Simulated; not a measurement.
# GeH₄+ (doublet): one geometry, many settings at distance Ge1–H3 = 1.864 Å

Aim: run GeH₄+ (doublet) at one geometry under a spread of methods and options, and see what each costs and gives.

Computed with an electronic-structure code, Gaussian basis. Level: the settings change from run to run.

18 further runs of the same task are left out: 14 that didn't finish, 4 set aside as unsound or not needed.

## 1. The geometry

The geometry derives from a PBE0/def2-TZVP stationary point (not a proven minimum). One bond is set to the value named and the two fragments are kept rigid. No spin-orbit coupling is included. The filled d shell of Ge may be among the frozen orbitals whatever the setting's name suggests; the logs give the count.

5 atoms, charge 1, spin multiplicity 2.

Atoms are counted from 1 here; the program's logs count them from 0.

Bond lengths: Ge1–H2 1.565 Å, Ge1–H3 1.864 Å, Ge1–H4 1.565 Å, Ge1–H5 1.565 Å. Angles: H2–Ge1–H3 97.5°, H2–Ge1–H4 97.5°, H2–Ge1–H5 137.7°, H3–Ge1–H4 137.7°, H3–Ge1–H5 97.5°, H4–Ge1–H5 97.5°.

## 2. MP2 on UHF/6-31G

Input file in.yaml:

```yaml
crystal:
  periodic: [false, false, false]
  atoms:
    - {symbol: Ge, position_ang: [0.001429, 0.002583, -0.002589]}
    - {symbol: H, position_ang: [0.562732, 1.036508, 1.030002]}
    - {symbol: H, position_ang: [-0.677158, -1.223563, 1.226468]}
    - {symbol: H, position_ang: [-0.557795, 1.033400, -1.039407]}
    - {symbol: H, position_ang: [0.569212, -1.032470, -1.030497]}
basis:
  gaussian: {orbitals: 6-31G, point_charges: [{charge: 0.50, position_ang: [3.315, -0.554, -0.476]}]}
total_charge: 1
magnetization: {spin_polarized: true, initial_magnetization: 1}
correlation: {method: mp2, electrons: valence}
```

Launch:

```
dft run in.yaml --threads 1 --pin off --events-out ev --progress --plain --max-ram 2393MiB
```

Standard output:

```text
Functional definition: HF
  name "HF"
  cite "Fock, Z. Phys. 61, 126 (1930) doi:10.1007/BF01340294"
  parent pbe
  exchange = exact_x
  correlation = 0
378 factors; integrals over basis functions are off by at most 3.7e-4 eV
mean field evaluation 1: about -56512.5317 eV, gradient 6.1e0 eV
mean field evaluation 2: about -56512.5333 eV, gradient 6.1e0 eV
mean field evaluation 4: about -56513.0898 eV, gradient 1.6e0 eV
mean field evaluation 8: about -56513.2567 eV, gradient 1.9e-1 eV
mean field -56513.25949700 eV, -2076.8239804518 hartree, gradient 7.1e-6 eV, S^2 0.793724; 0 other end points of the search recorded, 0 dependent functions left out
9 core orbitals not correlated: weight in the atoms' cores, before any rotation towards them, 1.000 or more for the frozen orbitals, at most 0.000 for the correlated occupied ones
reference -56513.25949700 eV, -2076.8239804518 hartree; 9, 8 occupied and 19, 20 virtual orbitals, 378 factors
second order -5.73493884 eV of doubles, -0.00000000 eV of singles
Total energy: -56518.99443585 eV, -2077.0347355670 hartree
```

Wall time 0.39 s (1 thread of Arm Neoverse V2, shared host).

From the report: ⟨S²⟩ of the determinant 0.794 (pure doublet: 0.75).

## 3. CASSCF(7,4)/6-31G

in.yaml, as its differences from that of step 2:

```diff
@@ -9,5 +9,6 @@
 basis:
-  gaussian: {orbitals: 6-31G, point_charges: [{charge: 0.50, position_ang: [3.315, -0.554, -0.476]}]}
+  gaussian: {orbitals: 6-31G}
 total_charge: 1
-magnetization: {spin_polarized: true, initial_magnetization: 1}
-correlation: {method: mp2, electrons: valence}
+magnetization: {spin_polarized: false, initial_magnetization: 1}
+correlation: {active_space: {window: {electrons: 7, orbitals: 4}, states: [{multiplicity: 2, weights: [1, 0.5]}], root: 1}}
+output: {forces: true}
```

Launched as before.

Standard output, cut to the lines that bear on the results:

```text
Functional definition: HF
  name "HF"
  cite "Fock, Z. Phys. 61, 126 (1930) doi:10.1007/BF01340294"
  parent pbe
[...]
659 factors; integrals over basis functions are off by at most 8.3e-8 eV
[...]
mean field -56515.12789120 eV, -2076.8926426722 hartree, gradient 1.6e-6 eV, S^2 0.750000; 1 other end points of the search recorded, 0 dependent functions left out
reference -56515.12789120 eV, -2076.8926426722 hartree; 18, 17 occupied and 19, 20 virtual orbitals, 659 factors
state -56514.89204869 eV, -2076.8839756198 hartree
state -56512.69168392 eV, -2076.8031137058 hartree
[...]
Total energy: -56512.69168392 eV, -2076.8031137058 hartree
Atom 0 at     0.001429     0.002583    -0.002589 Å, force     1.423054    -4.271376     4.293430 eV/Å
Atom 1 at     0.562732     1.036508     1.030002 Å, force     0.547276     0.025685    -1.085831 eV/Å
Atom 2 at    -0.677158    -1.223563     1.226468 Å, force    -0.544965     1.881996    -1.891454 eV/Å
Atom 3 at    -0.557795     1.033400    -1.039407 Å, force    -1.969316     1.276264    -1.287710 eV/Å
Atom 4 at     0.569212    -1.032470    -1.030497 Å, force     0.543951     1.087432    -0.028435 eV/Å
Dipole moment:    -0.112290     0.185474    -0.186590 e Å
```

Wall time 1.3 s (1 thread of Arm Neoverse V2, shared host).

From the report: 4 determinants; active occupations (of the averaged states) 2.00, 2.00, 1.67, 1.33.

## 4. MP2 on UHF/6-31G

in.yaml, as its differences from that of step 3:

```diff
@@ -11,4 +11,3 @@
 total_charge: 1
-magnetization: {spin_polarized: false, initial_magnetization: 1}
-correlation: {active_space: {window: {electrons: 7, orbitals: 4}, states: [{multiplicity: 2, weights: [1, 0.5]}], root: 1}}
-output: {forces: true}
+magnetization: {spin_polarized: true, initial_magnetization: 1}
+correlation: {method: mp2, electrons: valence}
```

Launched as before.

Standard output:

```text
Functional definition: HF
  name "HF"
  cite "Fock, Z. Phys. 61, 126 (1930) doi:10.1007/BF01340294"
  parent pbe
  exchange = exact_x
  correlation = 0
378 factors; integrals over basis functions are off by at most 3.8e-4 eV
mean field evaluation 1: about -56514.5880 eV, gradient 5.9e0 eV
mean field evaluation 2: about -56514.5895 eV, gradient 5.9e0 eV
mean field evaluation 4: about -56515.1325 eV, gradient 1.6e0 eV
mean field evaluation 8: about -56515.2912 eV, gradient 2.0e-1 eV
mean field -56515.29442078 eV, -2076.8987625211 hartree, gradient 6.4e-6 eV, S^2 0.801322; 0 other end points of the search recorded, 0 dependent functions left out
9 core orbitals not correlated: weight in the atoms' cores, before any rotation towards them, 1.000 or more for the frozen orbitals, at most 0.000 for the correlated occupied ones
reference -56515.29442078 eV, -2076.8987625211 hartree; 9, 8 occupied and 19, 20 virtual orbitals, 378 factors
second order -5.73732918 eV of doubles, -0.00000000 eV of singles
Total energy: -56521.03174995 eV, -2077.1096054794 hartree
```

Run time: 0.36 s. Hardware: 1 thread of Arm Neoverse V2, shared host.

From the report: ⟨S²⟩ of the determinant 0.801 (pure doublet: 0.75).

## 5. CASCI(1,4)/6-31G

in.yaml, as its differences from that of step 4:

```diff
@@ -11,3 +11,3 @@
 total_charge: 1
-magnetization: {spin_polarized: true, initial_magnetization: 1}
-correlation: {method: mp2, electrons: valence}
+magnetization: {spin_polarized: false, initial_magnetization: 1}
+correlation: {active_space: {window: {electrons: 1, orbitals: 4}, fixed_orbitals: true}}
```

Same command.

Standard output:

```text
Functional definition: HF
  name "HF"
  cite "Fock, Z. Phys. 61, 126 (1930) doi:10.1007/BF01340294"
  parent pbe
  exchange = exact_x
  correlation = 0
378 factors; integrals over basis functions are off by at most 3.8e-4 eV
mean field evaluation 1: about -56514.5483 eV, gradient 7.2e0 eV
mean field evaluation 2: about -56514.5498 eV, gradient 7.2e0 eV
mean field evaluation 4: about -56514.9153 eV, gradient 1.4e0 eV
mean field evaluation 8: about -56515.0999 eV, gradient 7.3e-1 eV
mean field evaluation 16: about -56515.1275 eV, gradient 7.8e-6 eV
mean field evaluation 32: about -56515.1275 eV, gradient 7.8e-6 eV
mean field -56515.12751553 eV, -2076.8926288665 hartree, gradient 7.8e-6 eV, S^2 0.750000; 1 other end points of the search recorded, 0 dependent functions left out
reference -56515.12751553 eV, -2076.8926288665 hartree; 18, 17 occupied and 19, 20 virtual orbitals, 378 factors
state -56515.12751553 eV, -2076.8926288665 hartree
Total energy: -56515.12751553 eV, -2076.8926288665 hartree
```

It took 0.48 s on 1 thread of Arm Neoverse V2, shared host.

From the report: 3 determinants; active occupations 1.00, 0.00, 0.00, 0.00. With so small a space the active step adds no correlation: the energy is the mean field's.

## 6. NEVPT2(3,3)/6-31G

in.yaml, as its differences from that of step 5:

```diff
@@ -12,2 +12,3 @@
 magnetization: {spin_polarized: false, initial_magnetization: 1}
-correlation: {active_space: {window: {electrons: 1, orbitals: 4}, fixed_orbitals: true}}
+correlation: {method: sc_nevpt2, electrons: all, active_space: {window: {electrons: 3, orbitals: 3}, states: [{multiplicity: 2, weights: [1, 0.5, 1, 0.5]}]}}
+output: {forces: true}
```

The command is unchanged.

Standard output, cut to the lines that bear on the results:

```text
Functional definition: HF
  name "HF"
  cite "Fock, Z. Phys. 61, 126 (1930) doi:10.1007/BF01340294"
  parent pbe
[...]
659 factors; integrals over basis functions are off by at most 8.3e-8 eV
[...]
mean field -56515.12789120 eV, -2076.8926426722 hartree, gradient 1.6e-6 eV, S^2 0.750000; 1 other end points of the search recorded, 0 dependent functions left out
reference -56515.12789120 eV, -2076.8926426722 hartree; 18, 17 occupied and 19, 20 virtual orbitals, 659 factors
state -56515.15483142 eV, -2076.8936327068 hartree
state -56513.54359435 eV, -2076.8344208367 hartree
state -56509.52388456 eV, -2076.6866992266 hartree
state -56505.30631660 eV, -2076.5317064628 hartree
state -56515.15483142 eV, -2076.8936327068 hartree; corrected -56522.55878436 eV, -2077.1657229588 hartree
state -56513.54359435 eV, -2076.8344208367 hartree; corrected -56520.97790363 eV, -2077.1076266637 hartree
state -56509.52388456 eV, -2076.6866992266 hartree; corrected -56517.04203899 eV, -2076.9629863060 hartree
state -56505.30631660 eV, -2076.5317064628 hartree; corrected -56513.70399116 eV, -2076.8403153108 hartree
[...]
WARN: the results are in doubt because close orbitals or states may skew the forces
Total energy: -56518.98059025 eV, -2077.0342267507 hartree
Atom 0 at     0.001429     0.002583    -0.002589 Å, force     0.741068    -0.616651     0.621519 eV/Å
Atom 1 at     0.562732     1.036508     1.030002 Å, force    -0.623388    -0.182448     0.114726 eV/Å
Atom 2 at    -0.677158    -1.223563     1.226468 Å, force     0.507649    -0.474323     0.477871 eV/Å
Atom 3 at    -0.557795     1.033400    -1.039407 Å, force    -0.001732     1.389358    -1.395081 eV/Å
Atom 4 at     0.569212    -1.032470    -1.030497 Å, force    -0.623597    -0.115936     0.180965 eV/Å
Dipole moment:    -0.055033    -0.013348     0.013230 e Å
In doubt: close orbitals or states may skew the forces
```

Wall time 2.6 s (1 thread of Arm Neoverse V2, shared host).

From the report: 9 determinants; active occupations (of the averaged states) 1.52, 0.97, 0.51. The program marks this result as in doubt; its last lines say why.

## 7. All runs side by side

Where basis and cores are those of an earlier FCI/6-31G run (-56517.5949 eV), and the state is the same kind, the miss against it is given. † marks a result that the program doubts.

| level | correlated | functions | energy (eV) | from FCI (meV) | time |
| --- | --- | --- | --- | --- | --- |
| MP2 on UHF/6-31G (beside a point charge) | valence | 37 | -56518.9944 |  | 0.39 s |
| CASSCF(7,4)/6-31G (excited root 1 of an average) |  | 37 | -56512.6917 |  | 1.3 s |
| MP2 on UHF/6-31G | valence | 37 | -56521.0317 |  | 0.36 s |
| CASCI(1,4)/6-31G |  | 37 | -56515.1275 | 2467.3 | 0.48 s |
| NEVPT2(3,3)/6-31G (mean of several states) † | all | 37 | -56518.9806 |  | 2.6 s |

## 8. What came out

| quantity | value |
| --- | --- |
| runs | 5 |
| quickest | MP2 on UHF/6-31G, 0.36 s |
| slowest | NEVPT2(3,3)/6-31G (mean of several states) †, 2.6 s |

**Reading.** Total energies in different bases, with other cores or another treatment of relativity can't be set against each other. NEVPT2(3,3)/6-31G (mean of several states) † took 7 times as long as MP2 on UHF/6-31G; the jobs differ in more than the method. Hartree-Fock, CASSCF and CASCI lack dynamic correlation by design.
